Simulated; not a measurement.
# BGeNH (quartet): PBE, r2SCAN, PBE0, B3LYP, r2SCANh over vertical spin and charge gaps and displaced geometries, cc-pVDZ

How well do these functionals follow the top wave-function level for BGeNH (quartet) over vertical spin and charge gaps and displaced geometries?

Program: an electronic-structure code, Gaussian basis. Level of theory: cc-pVDZ, all electrons in the functionals. These are calculated values, not measurements.

Plan: PBE, r2SCAN, PBE0, B3LYP, r2SCANh, at charge 0, quartet; charge 0, doublet; charge 0, sextet; charge 1, triplet; charge 1, quintet; displaced geometry v1; displaced geometry v2 (not every functional at every point).

21 further runs of the same task are left out: 8 that didn't finish, 13 set aside as unsound or not needed. Runs told in other sessions of the task aren't counted.

**1. What is computed**

The geometry is a PBE0/def2-TZVP stationary point (not a proven minimum). No spin-orbit coupling is included. The filled d shell of Ge may be among the frozen orbitals whatever the setting's name suggests.

4 atoms, charge 0, spin multiplicity 4.

Atoms are counted from 1 here; the program's logs count them from 0.

Bond lengths: B1–N2 1.364 Å, B1–H4 1.200 Å, N2–Ge3 1.892 Å. Angles: N2–B1–H4 121.9°, B1–N2–Ge3 179.3°.

Coordinates:

```csv
atom,x (Å),y (Å),z (Å)
B1,0.0000,-0.3038,0.9810
N2,0.0000,-0.2285,-0.3805
Ge3,0.0000,-0.1462,-2.2704
H4,0.0000,0.6785,1.6699
```

No dispersion term is added. B3LYP takes the VWN-RPA correlation.

The geometry shown and the zero of energy belong to the point charge 0, quartet. The yardstick, UCCSD(T), and other wave-function levels (R restricted, U unrestricted, valence and pair active spaces) come from earlier runs.

**2. PBE, charge 0, quartet**

Contents of in.yaml:

```yaml
crystal:
  periodic: [false, false, false]
  atoms:
    - {symbol: B, position_ang: [-0.000019, -0.303817, 0.981005]}
    - {symbol: N, position_ang: [0.000023, -0.228496, -0.380547]}
    - {symbol: Ge, position_ang: [-0.000002, -0.146228, -2.270355]}
    - {symbol: H, position_ang: [-0.000002, 0.678541, 1.669897]}
basis:
  gaussian: {orbitals: cc-pVDZ}
magnetization: {spin_polarized: true, initial_magnetization: 3}
hamiltonian: {xc: {name: PBE}}
output: {orbitals: {seedname: orbitals}}
```

Command:

```bash
dft run in.yaml --threads 1 --pin off --events-out ev --progress --plain --max-ram 2393MiB
```

Standard output, shortened:

```text
Functional definition: PBE
  name "PBE"
  cite "Perdew, Burke & Ernzerhof, Phys. Rev. Lett. 77, 3865 (1996) doi:10.1103/PhysRevLett.77.3865"
  parent pbe
[...]
785 factors; their error is unknown
[...]
mean field -58683.98732378 eV, -2156.5967567138 hartree, gradient 6.6e-6 eV, S^2 3.757494; 8 other end points of the search recorded, 0 dependent functions left out
reference -58683.98735530 eV, -2156.5967578720 hartree; 24, 21 occupied and 36, 39 virtual orbitals, 785 factors
Total energy: -58683.98735530 eV, -2156.5967578720 hartree
```

It took 6 s on 1 thread of Arm Neoverse V1, shared host.

From the report: ⟨S²⟩ of the determinant 3.757 (pure quartet: 3.75).

**3. PBE, charge 0, doublet**

Edit in.yaml of step 2 so:

```diff
@@ -9,3 +9,3 @@
   gaussian: {orbitals: cc-pVDZ}
-magnetization: {spin_polarized: true, initial_magnetization: 3}
+magnetization: {spin_polarized: true, initial_magnetization: 1}
 hamiltonian: {xc: {name: PBE}}
```

Same command.

Standard output, shortened:

```text
Functional definition: PBE
  name "PBE"
  cite "Perdew, Burke & Ernzerhof, Phys. Rev. Lett. 77, 3865 (1996) doi:10.1103/PhysRevLett.77.3865"
  parent pbe
[...]
785 factors; their error is unknown
[...]
mean field -58687.07035007 eV, -2156.7100558400 hartree, gradient 2.0e-5 eV, S^2 0.774712; 3 other end points of the search recorded, 0 dependent functions left out
reference -58687.07038002 eV, -2156.7100569409 hartree; 23, 22 occupied and 37, 38 virtual orbitals, 785 factors
Total energy: -58687.07038002 eV, -2156.7100569409 hartree
```

Wall time 3.3 s (1 thread of Arm Neoverse V1, shared host).

From the report: ⟨S²⟩ of the determinant 0.775 (pure doublet: 0.75).

From charge 0, quartet: -3.083 eV.

**4. PBE, charge 0, sextet**

Edit in.yaml of step 3 so:

```diff
@@ -9,3 +9,3 @@
   gaussian: {orbitals: cc-pVDZ}
-magnetization: {spin_polarized: true, initial_magnetization: 1}
+magnetization: {spin_polarized: true, initial_magnetization: 5}
 hamiltonian: {xc: {name: PBE}}
```

Launched as before.

Standard output, shortened:

```text
Functional definition: PBE
  name "PBE"
  cite "Perdew, Burke & Ernzerhof, Phys. Rev. Lett. 77, 3865 (1996) doi:10.1103/PhysRevLett.77.3865"
  parent pbe
[...]
785 factors; their error is unknown
[...]
mean field -58679.60052993 eV, -2156.4355450131 hartree, gradient 7.0e-6 eV, S^2 8.753968; 8 other end points of the search recorded, 0 dependent functions left out
reference -58679.60056343 eV, -2156.4355462444 hartree; 25, 20 occupied and 35, 40 virtual orbitals, 785 factors
Total energy: -58679.60056343 eV, -2156.4355462444 hartree
```

Run time: 8.5 s. Hardware: 1 thread of Arm Neoverse V1, shared host.

From the report: ⟨S²⟩ of the determinant 8.754 (pure sextet: 8.75).

From charge 0, quartet: +4.387 eV.

**5. PBE, charge 1, triplet**

Edit in.yaml of step 4 so:

```diff
@@ -9,3 +9,4 @@
   gaussian: {orbitals: cc-pVDZ}
-magnetization: {spin_polarized: true, initial_magnetization: 5}
+total_charge: 1
+magnetization: {spin_polarized: true, initial_magnetization: 2}
 hamiltonian: {xc: {name: PBE}}
```

The command is unchanged.

Standard output, shortened:

```text
Functional definition: PBE
  name "PBE"
  cite "Perdew, Burke & Ernzerhof, Phys. Rev. Lett. 77, 3865 (1996) doi:10.1103/PhysRevLett.77.3865"
  parent pbe
[...]
785 factors; their error is unknown
[...]
mean field -58677.17460025 eV, -2156.3463937419 hartree, gradient 1.3e-5 eV, S^2 2.006163; 8 other end points of the search recorded, 0 dependent functions left out
reference -58677.17463354 eV, -2156.3463949650 hartree; 23, 21 occupied and 37, 39 virtual orbitals, 785 factors
Total energy: -58677.17463354 eV, -2156.3463949650 hartree
```

Run time: 6 s. Hardware: 1 thread of Arm Neoverse V1, shared host.

From the report: ⟨S²⟩ of the determinant 2.006 (pure triplet: 2.00).

From charge 0, quartet: +6.813 eV.

**6. PBE, charge 1, quintet**

Edit in.yaml of step 5 so:

```diff
@@ -10,3 +10,3 @@
 total_charge: 1
-magnetization: {spin_polarized: true, initial_magnetization: 2}
+magnetization: {spin_polarized: true, initial_magnetization: 4}
 hamiltonian: {xc: {name: PBE}}
```

The command is unchanged.

Standard output, shortened:

```text
Functional definition: PBE
  name "PBE"
  cite "Perdew, Burke & Ernzerhof, Phys. Rev. Lett. 77, 3865 (1996) doi:10.1103/PhysRevLett.77.3865"
  parent pbe
[...]
785 factors; their error is unknown
[...]
mean field -58672.95264437 eV, -2156.1912397250 hartree, gradient 8.6e-6 eV, S^2 6.007059; 10 other end points of the search recorded, 0 dependent functions left out
reference -58672.95267901 eV, -2156.1912409980 hartree; 24, 20 occupied and 36, 40 virtual orbitals, 785 factors
Total energy: -58672.95267901 eV, -2156.1912409980 hartree
```

Wall time 10 s (1 thread of Arm Neoverse V1, shared host).

From the report: ⟨S²⟩ of the determinant 6.007 (pure quintet: 6.00).

From charge 0, quartet: +11.035 eV.

**7. PBE, displaced geometry v1**

Contents of in.yaml:

```yaml
crystal:
  periodic: [false, false, false]
  atoms:
    - {symbol: B, position_ang: [0.002318, -0.305662, 1.003226]}
    - {symbol: N, position_ang: [0.001527, -0.246483, -0.369479]}
    - {symbol: Ge, position_ang: [0.049466, -0.104905, -2.301900]}
    - {symbol: H, position_ang: [-0.053311, 0.657050, 1.668154]}
basis:
  gaussian: {orbitals: cc-pVDZ}
magnetization: {spin_polarized: true, initial_magnetization: 3}
hamiltonian: {xc: {name: PBE}}
output: {orbitals: {seedname: orbitals}}
```

Same command.

Standard output, shortened:

```text
Functional definition: PBE
  name "PBE"
  cite "Perdew, Burke & Ernzerhof, Phys. Rev. Lett. 77, 3865 (1996) doi:10.1103/PhysRevLett.77.3865"
  parent pbe
[...]
785 factors; their error is unknown
[...]
mean field -58683.96544378 eV, -2156.5959526385 hartree, gradient 1.3e-5 eV, S^2 3.757782; 8 other end points of the search recorded, 0 dependent functions left out
reference -58683.96547556 eV, -2156.5959538062 hartree; 24, 21 occupied and 36, 39 virtual orbitals, 785 factors
Total energy: -58683.96547556 eV, -2156.5959538062 hartree
```

Wall time 6 s (1 thread of Arm Neoverse V1, shared host).

From the report: ⟨S²⟩ of the determinant 3.758 (pure quartet: 3.75).

From charge 0, quartet: +0.022 eV.

**8. PBE, displaced geometry v2**

Contents of in.yaml:

```yaml
crystal:
  periodic: [false, false, false]
  atoms:
    - {symbol: B, position_ang: [0.064549, -0.280068, 0.971846]}
    - {symbol: N, position_ang: [-0.100283, -0.196373, -0.378112]}
    - {symbol: Ge, position_ang: [-0.023687, -0.146529, -2.276100]}
    - {symbol: H, position_ang: [0.059421, 0.622970, 1.682366]}
basis:
  gaussian: {orbitals: cc-pVDZ}
magnetization: {spin_polarized: true, initial_magnetization: 3}
hamiltonian: {xc: {name: PBE}}
output: {orbitals: {seedname: orbitals}}
```

Same command.

Standard output, shortened:

```text
Functional definition: PBE
  name "PBE"
  cite "Perdew, Burke & Ernzerhof, Phys. Rev. Lett. 77, 3865 (1996) doi:10.1103/PhysRevLett.77.3865"
  parent pbe
[...]
785 factors; their error is unknown
[...]
mean field -58683.93014063 eV, -2156.5946552715 hartree, gradient 5.4e-6 eV, S^2 3.757082; 10 other end points of the search recorded, 0 dependent functions left out
reference -58683.93017222 eV, -2156.5946564324 hartree; 24, 21 occupied and 36, 39 virtual orbitals, 785 factors
Total energy: -58683.93017222 eV, -2156.5946564324 hartree
```

Run time: 6 s. Hardware: 1 thread of Arm Neoverse V1, shared host.

From the report: ⟨S²⟩ of the determinant 3.757 (pure quartet: 3.75).

From charge 0, quartet: +0.057 eV.

**9. r2SCAN, charge 0, quartet**

Contents of in.yaml:

```yaml
crystal:
  periodic: [false, false, false]
  atoms:
    - {symbol: B, position_ang: [-0.000019, -0.303817, 0.981005]}
    - {symbol: N, position_ang: [0.000023, -0.228496, -0.380547]}
    - {symbol: Ge, position_ang: [-0.000002, -0.146228, -2.270355]}
    - {symbol: H, position_ang: [-0.000002, 0.678541, 1.669897]}
basis:
  gaussian: {orbitals: cc-pVDZ}
magnetization: {spin_polarized: true, initial_magnetization: 3}
hamiltonian: {xc: {name: r2SCAN}}
```

Same command.

Standard output, shortened:

```text
Functional definition: r2SCAN
  name "r2SCAN"
  cite "Furness, Kaplan, Ning, Perdew & Sun, J. Phys. Chem. Lett. 11, 8208 (2020) doi:10.1021/acs.jpclett.0c02405"
  cite "Furness, Kaplan, Ning, Perdew & Sun, J. Phys. Chem. Lett. 11, 9248 (2020) doi:10.1021/acs.jpclett.0c03077"
  parent r2scan
[...]
785 factors; their error is unknown
[...]
mean field -58693.80214605 eV, -2156.9574447792 hartree, gradient 9.2e-6 eV, S^2 3.767633; 10 other end points of the search recorded, 0 dependent functions left out
reference -58693.80215687 eV, -2156.9574451770 hartree; 24, 21 occupied and 36, 39 virtual orbitals, 785 factors
Total energy: -58693.80215687 eV, -2156.9574451770 hartree
```

It took 22 s on 1 thread of Arm Neoverse V1, shared host.

From the report: ⟨S²⟩ of the determinant 3.768 (pure quartet: 3.75).

**10. r2SCAN, charge 0, doublet**

Edit in.yaml of step 9 so:

```diff
@@ -9,3 +9,4 @@
   gaussian: {orbitals: cc-pVDZ}
-magnetization: {spin_polarized: true, initial_magnetization: 3}
+magnetization: {spin_polarized: true, initial_magnetization: 1}
 hamiltonian: {xc: {name: r2SCAN}}
+output: {forces: true}
```

Launched as before.

Standard output:

```text
Functional definition: r2SCAN
  name "r2SCAN"
  cite "Furness, Kaplan, Ning, Perdew & Sun, J. Phys. Chem. Lett. 11, 8208 (2020) doi:10.1021/acs.jpclett.0c02405"
  cite "Furness, Kaplan, Ning, Perdew & Sun, J. Phys. Chem. Lett. 11, 9248 (2020) doi:10.1021/acs.jpclett.0c03077"
  parent r2scan
  parameter k0 = 0.174
  parameter k1 = 0.065
  parameter a1 = 4.9479
  exchange = r2scan_x(k0 = k0, k1 = k1, a1 = a1)
  correlation = r2scan_c
785 factors; their error is unknown
mean field evaluation 1: about -58684.0238 eV, gradient 4.7e1 eV
mean field evaluation 2: about -58564.9984 eV, gradient 1.1e2 eV
mean field evaluation 4: about -58694.0300 eV, gradient 1.6e1 eV
mean field evaluation 8: about -58696.7180 eV, gradient 1.3e-1 eV
mean field evaluation 16: about -58696.7013 eV, gradient 7.0e-4 eV
mean field evaluation 32: about -58696.3391 eV, gradient 2.9e0 eV
mean field -58696.70126485 eV, -2157.0639854303 hartree, gradient 4.0e-6 eV, S^2 0.821450; 3 other end points of the search recorded, 0 dependent functions left out
the calculation of the forces begins
reference -58696.70127547 eV, -2157.0639858203 hartree; 23, 22 occupied and 37, 38 virtual orbitals, 785 factors
Total energy: -58696.70127547 eV, -2157.0639858203 hartree
Atom 0 at    -0.000019    -0.303817     0.981005 Å, force     0.000139     1.304881    -3.343492 eV/Å
Atom 1 at     0.000023    -0.228496    -0.380547 Å, force    -0.000146    -0.566415    -0.270195 eV/Å
Atom 2 at    -0.000002    -0.146228    -2.270355 Å, force     0.000039    -0.245679     2.787528 eV/Å
Atom 3 at    -0.000002     0.678541     1.669897 Å, force    -0.000032    -0.492787     0.826159 eV/Å
Dipole moment:    -0.000006     0.063072    -0.267742 e Å
```

It took 9.5 s on 1 thread of Arm Neoverse V1, shared host.

From the report: ⟨S²⟩ of the determinant 0.821 (pure doublet: 0.75).

From charge 0, quartet: -2.899 eV.

**11. r2SCAN, charge 0, sextet**

Edit in.yaml of step 10 so:

```diff
@@ -9,3 +9,3 @@
   gaussian: {orbitals: cc-pVDZ}
-magnetization: {spin_polarized: true, initial_magnetization: 1}
+magnetization: {spin_polarized: true, initial_magnetization: 5}
 hamiltonian: {xc: {name: r2SCAN}}
```

Launched as before.

Standard output:

```text
Functional definition: r2SCAN
  name "r2SCAN"
  cite "Furness, Kaplan, Ning, Perdew & Sun, J. Phys. Chem. Lett. 11, 8208 (2020) doi:10.1021/acs.jpclett.0c02405"
  cite "Furness, Kaplan, Ning, Perdew & Sun, J. Phys. Chem. Lett. 11, 9248 (2020) doi:10.1021/acs.jpclett.0c03077"
  parent r2scan
  parameter k0 = 0.174
  parameter k1 = 0.065
  parameter a1 = 4.9479
  exchange = r2scan_x(k0 = k0, k1 = k1, a1 = a1)
  correlation = r2scan_c
785 factors; their error is unknown
mean field evaluation 1: about -58683.8769 eV, gradient 2.9e1 eV
mean field evaluation 2: about -58634.0197 eV, gradient 7.4e1 eV
mean field evaluation 4: about -58688.5885 eV, gradient 1.3e1 eV
mean field evaluation 8: about -58689.8458 eV, gradient 5.0e-2 eV
mean field evaluation 16: about -58689.8258 eV, gradient 1.4e-4 eV
mean field evaluation 32: about -58689.1041 eV, gradient 6.4e0 eV
mean field -58689.82584472 eV, -2156.8113184006 hartree, gradient 4.8e-6 eV, S^2 8.758567; 5 other end points of the search recorded, 0 dependent functions left out
the calculation of the forces begins
reference -58689.82585585 eV, -2156.8113188098 hartree; 25, 20 occupied and 35, 40 virtual orbitals, 785 factors
Total energy: -58689.82585585 eV, -2156.8113188098 hartree
Atom 0 at    -0.000019    -0.303817     0.981005 Å, force    -0.000155    -1.065241     2.164286 eV/Å
Atom 1 at     0.000023    -0.228496    -0.380547 Å, force     0.000189     0.080788    -2.281646 eV/Å
Atom 2 at    -0.000002    -0.146228    -2.270355 Å, force    -0.000048     0.178969     0.097521 eV/Å
Atom 3 at    -0.000002     0.678541     1.669897 Å, force     0.000014     0.805483     0.019839 eV/Å
Dipole moment:     0.000005     0.070649    -0.431806 e Å
```

Wall time 15 s (1 thread of Arm Neoverse V1, shared host).

From the report: ⟨S²⟩ of the determinant 8.759 (pure sextet: 8.75).

From charge 0, quartet: +3.976 eV.

**12. r2SCAN, charge 1, triplet**

Edit in.yaml of step 11 so:

```diff
@@ -9,3 +9,4 @@
   gaussian: {orbitals: cc-pVDZ}
-magnetization: {spin_polarized: true, initial_magnetization: 5}
+total_charge: 1
+magnetization: {spin_polarized: true, initial_magnetization: 2}
 hamiltonian: {xc: {name: r2SCAN}}
```

The command is unchanged.

Standard output:

```text
Functional definition: r2SCAN
  name "r2SCAN"
  cite "Furness, Kaplan, Ning, Perdew & Sun, J. Phys. Chem. Lett. 11, 8208 (2020) doi:10.1021/acs.jpclett.0c02405"
  cite "Furness, Kaplan, Ning, Perdew & Sun, J. Phys. Chem. Lett. 11, 9248 (2020) doi:10.1021/acs.jpclett.0c03077"
  parent r2scan
  parameter k0 = 0.174
  parameter k1 = 0.065
  parameter a1 = 4.9479
  exchange = r2scan_x(k0 = k0, k1 = k1, a1 = a1)
  correlation = r2scan_c
785 factors; their error is unknown
mean field evaluation 1: about -58651.7420 eV, gradient 7.4e1 eV
mean field evaluation 2: about -58421.4477 eV, gradient 1.4e2 eV
mean field evaluation 4: about -58667.2635 eV, gradient 4.2e1 eV
mean field evaluation 8: about -58686.8727 eV, gradient 4.7e-1 eV
mean field evaluation 16: about -58686.8580 eV, gradient 2.5e-3 eV
mean field evaluation 32: about -58686.5731 eV, gradient 3.1e0 eV
mean field -58686.85804581 eV, -2156.7022538025 hartree, gradient 6.7e-6 eV, S^2 2.013493; 6 other end points of the search recorded, 0 dependent functions left out
the calculation of the forces begins
reference -58686.85805737 eV, -2156.7022542274 hartree; 23, 21 occupied and 37, 39 virtual orbitals, 785 factors
Total energy: -58686.85805737 eV, -2156.7022542274 hartree
Atom 0 at    -0.000019    -0.303817     0.981005 Å, force     0.000029     0.322115    -0.102595 eV/Å
Atom 1 at     0.000023    -0.228496    -0.380547 Å, force    -0.000036    -0.231231    -0.516837 eV/Å
Atom 2 at    -0.000002    -0.146228    -2.270355 Å, force     0.000017    -0.017629     0.300555 eV/Å
Atom 3 at    -0.000002     0.678541     1.669897 Å, force    -0.000009    -0.073255     0.318877 eV/Å
Dipole moment:    -0.000012     0.006392     0.458551 e Å
```

Run time: 17 s. Hardware: 1 thread of Arm Neoverse V1, shared host.

From the report: ⟨S²⟩ of the determinant 2.013 (pure triplet: 2.00).

From charge 0, quartet: +6.944 eV.

**13. r2SCAN, charge 1, quintet**

Edit in.yaml of step 12 so:

```diff
@@ -10,4 +10,3 @@
 total_charge: 1
-magnetization: {spin_polarized: true, initial_magnetization: 2}
+magnetization: {spin_polarized: true, initial_magnetization: 4}
 hamiltonian: {xc: {name: r2SCAN}}
-output: {forces: true}
```

Same command.

Standard output, shortened:

```text
Functional definition: r2SCAN
  name "r2SCAN"
  cite "Furness, Kaplan, Ning, Perdew & Sun, J. Phys. Chem. Lett. 11, 8208 (2020) doi:10.1021/acs.jpclett.0c02405"
  cite "Furness, Kaplan, Ning, Perdew & Sun, J. Phys. Chem. Lett. 11, 9248 (2020) doi:10.1021/acs.jpclett.0c03077"
  parent r2scan
[...]
785 factors; their error is unknown
[...]
mean field -58682.92639913 eV, -2156.5577684518 hartree, gradient 9.1e-6 eV, S^2 6.014655; 8 other end points of the search recorded, 0 dependent functions left out
reference -58682.92641094 eV, -2156.5577688857 hartree; 24, 20 occupied and 36, 40 virtual orbitals, 785 factors
Total energy: -58682.92641094 eV, -2156.5577688857 hartree
```

It took 26 s on 1 thread of Arm Neoverse V1, shared host.

From the report: ⟨S²⟩ of the determinant 6.015 (pure quintet: 6.00).

From charge 0, quartet: +10.876 eV.

**14. r2SCAN, displaced geometry v1**

Contents of in.yaml:

```yaml
crystal:
  periodic: [false, false, false]
  atoms:
    - {symbol: B, position_ang: [0.002318, -0.305662, 1.003226]}
    - {symbol: N, position_ang: [0.001527, -0.246483, -0.369479]}
    - {symbol: Ge, position_ang: [0.049466, -0.104905, -2.301900]}
    - {symbol: H, position_ang: [-0.053311, 0.657050, 1.668154]}
basis:
  gaussian: {orbitals: cc-pVDZ}
magnetization: {spin_polarized: true, initial_magnetization: 3}
hamiltonian: {xc: {name: r2SCAN}}
```

Same command.

Standard output, shortened:

```text
Functional definition: r2SCAN
  name "r2SCAN"
  cite "Furness, Kaplan, Ning, Perdew & Sun, J. Phys. Chem. Lett. 11, 8208 (2020) doi:10.1021/acs.jpclett.0c02405"
  cite "Furness, Kaplan, Ning, Perdew & Sun, J. Phys. Chem. Lett. 11, 9248 (2020) doi:10.1021/acs.jpclett.0c03077"
  parent r2scan
[...]
785 factors; their error is unknown
[...]
mean field -58693.78222795 eV, -2156.9567128026 hartree, gradient 8.7e-6 eV, S^2 3.768184; 8 other end points of the search recorded, 0 dependent functions left out
reference -58693.78223879 eV, -2156.9567132009 hartree; 24, 21 occupied and 36, 39 virtual orbitals, 785 factors
Total energy: -58693.78223879 eV, -2156.9567132009 hartree
```

Wall time 20 s (1 thread of Arm Neoverse V1, shared host).

From the report: ⟨S²⟩ of the determinant 3.768 (pure quartet: 3.75).

From charge 0, quartet: +0.020 eV.

**15. r2SCAN, displaced geometry v2**

Contents of in.yaml:

```yaml
crystal:
  periodic: [false, false, false]
  atoms:
    - {symbol: B, position_ang: [0.064549, -0.280068, 0.971846]}
    - {symbol: N, position_ang: [-0.100283, -0.196373, -0.378112]}
    - {symbol: Ge, position_ang: [-0.023687, -0.146529, -2.276100]}
    - {symbol: H, position_ang: [0.059421, 0.622970, 1.682366]}
basis:
  gaussian: {orbitals: cc-pVDZ}
magnetization: {spin_polarized: true, initial_magnetization: 3}
hamiltonian: {xc: {name: r2SCAN}}
```

Launched as before.

Standard output, shortened:

```text
Functional definition: r2SCAN
  name "r2SCAN"
  cite "Furness, Kaplan, Ning, Perdew & Sun, J. Phys. Chem. Lett. 11, 8208 (2020) doi:10.1021/acs.jpclett.0c02405"
  cite "Furness, Kaplan, Ning, Perdew & Sun, J. Phys. Chem. Lett. 11, 9248 (2020) doi:10.1021/acs.jpclett.0c03077"
  parent r2scan
[...]
785 factors; their error is unknown
[...]
mean field -58693.75013879 eV, -2156.9555335477 hartree, gradient 1.3e-5 eV, S^2 3.767030; 10 other end points of the search recorded, 0 dependent functions left out
reference -58693.75014961 eV, -2156.9555339454 hartree; 24, 21 occupied and 36, 39 virtual orbitals, 785 factors
Total energy: -58693.75014961 eV, -2156.9555339454 hartree
```

It took 20 s on 1 thread of Arm Neoverse V1, shared host.

From the report: ⟨S²⟩ of the determinant 3.767 (pure quartet: 3.75).

From charge 0, quartet: +0.052 eV.

[end of part 1 of 3]
